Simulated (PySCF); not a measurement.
# IBr (iodine monobromide): revPBE/def2-TZVP (core potential)

What is the vertical singlet–triplet gap of IBr (iodine monobromide) at revPBE/def2-TZVP (core potential)? 

The calculation is run with PySCF 2.14.0.

2 further runs of the same task are left out: 2 set aside as unsound or not needed.

**Experimental background.**

From NIST CCCBDB, for the gas: dipole moment 0.74 D.

The results are compared with them further down.

## (1) Starting point

IBr: 2 atoms, total charge 0, spin state singlet. As SMILES, `BrI`. Geometry: relaxed at PBE0-D4/def2-TZVP.

Bond lengths: Br1–I2 2.464 Å.

## (2) A single-point energy at revPBE/def2-TZVP (core potential)

The input, job.py:

```python
# iodine monobromide
from pyscf import gto, dft

mol = gto.M(
    atom='''
Br   0.000000   0.000000  -0.002890
I    0.000000   0.000000   2.460860
''',
    ecp={'I': 'def2-svp'},
    basis='def2-tzvp',
    spin=0,
    verbose=3,
    max_memory=1860,
    charge=0,
)

mf = dft.RKS(mol)
mf.xc = 'revpbe'
mf.conv_tol = 1e-10
mf.grids.level = 5
mf.kernel()
if not mf.converged:
    mf = mf.newton().run(mf.mo_coeff, mf.mo_occ)

energy = mf.e_tot
print('E = %.10f Eh' % energy)
```

Started as:

```sh
OMP_NUM_THREADS=1 python job.py
```

Log:

```text
converged SCF energy = -2871.69240087141
E = -2871.6924008714 Eh
```

Run time: 16 s. Hardware: 1 thread of Arm Neoverse N1, shared host; peak memory 0.47 GiB.

## (3) The triplet at the same level

The input, calc.py:

```python
from pyscf import gto, dft

mol = gto.Mole()
mol.atom = [
    ('Br', (0.000000, -0.000000, -0.002890)),
    ('I', (-0.000000, 0.000000, 2.460860)),
]
mol.spin = 2
mol.ecp = {'I': 'def2-svp'}
mol.basis = 'def2-tzvp'
mol.charge = 0
mol.verbose = 3
mol.max_memory = 1860
mol.build()

mf = dft.UKS(mol, xc='revpbe')
mf.conv_tol = 1e-10
mf.grids.level = 5
mf.kernel()
if not mf.converged:
    mf = mf.newton().run(mf.mo_coeff, mf.mo_occ)

e_final = mf.e_tot
print(f'total energy: {e_final:.8f} hartree')
```

Started as:

```sh
OMP_NUM_THREADS=1 python calc.py
```

Log:

```text
WARN: HOMO -0.615740389436255 >= LUMO -0.617684441882039

WARN: HOMO -0.0805256009511908 >= LUMO -0.0848156009961091

WARN: HOMO -0.136302435273831 >= LUMO -0.174789665837902

WARN: HOMO -0.156071212977611 >= LUMO -0.204382318158301

WARN: HOMO -0.171870765997568 >= LUMO -0.229384478798358

WARN: HOMO -0.168891772381576 >= LUMO -0.226242072716578

WARN: HOMO -0.166581142897539 >= LUMO -0.22672378772589

WARN: HOMO -0.166648401256518 >= LUMO -0.226932351272837

WARN: HOMO -0.16770130198768 >= LUMO -0.228067943402907

WARN: HOMO -0.167405352019992 >= LUMO -0.227484803394064

WARN: HOMO -0.167505515956659 >= LUMO -0.227480071433928

WARN: HOMO -0.16755646255606 >= LUMO -0.227215692496266

WARN: HOMO -0.167394315051874 >= LUMO -0.226947423710723

WARN: HOMO -0.167530144901331 >= LUMO -0.226809354286071

WARN: HOMO -0.167551120226668 >= LUMO -0.226808298048237

WARN: HOMO -0.167544754728808 >= LUMO -0.226798029134314

WARN: HOMO -0.167546439396511 >= LUMO -0.226800232355157

WARN: HOMO -0.167547410772882 >= LUMO -0.226800830719497

WARN: HOMO -0.167546973560677 >= LUMO -0.226800333501729

WARN: HOMO -0.167547072012676 >= LUMO -0.226800549891413

converged SCF energy = -2871.62388909602  <S^2> = 2.0028834  2S+1 = 3.0019217
total energy: -2871.62388910 hartree
```

It took 37 s on 1 thread of Arm Neoverse N1, shared host; peak memory 0.48 GiB.

## (4) What came out

Level: revPBE/def2-TZVP (core potential).

| quantity | value |
| --- | --- |
| singlet: total energy | -2871.69240 Eh |
| singlet: dipole moment | 0.65 D |
| singlet: HOMO energy | -6.42 eV |
| singlet: LUMO energy | -4.31 eV |
| singlet: HOMO–LUMO gap | 2.11 eV |
| triplet: total energy | -2871.62389 Eh |
| triplet: dipole moment | 0.70 D |
| triplet: HOMO energy (highest over α and β) | -4.56 eV |
| triplet: ⟨S²⟩ | 2.003 |
| vertical energy of the triplet above the singlet | 1.864 eV |

**Reading.** At this shape the triplet lies 1.86 eV (180 kJ/mol) above the singlet. At revPBE/def2-TZVP: Experiment gives 0.74 D for the dipole moment (NIST CCCBDB), so the computed value is 0.09 D (12 %) too low.
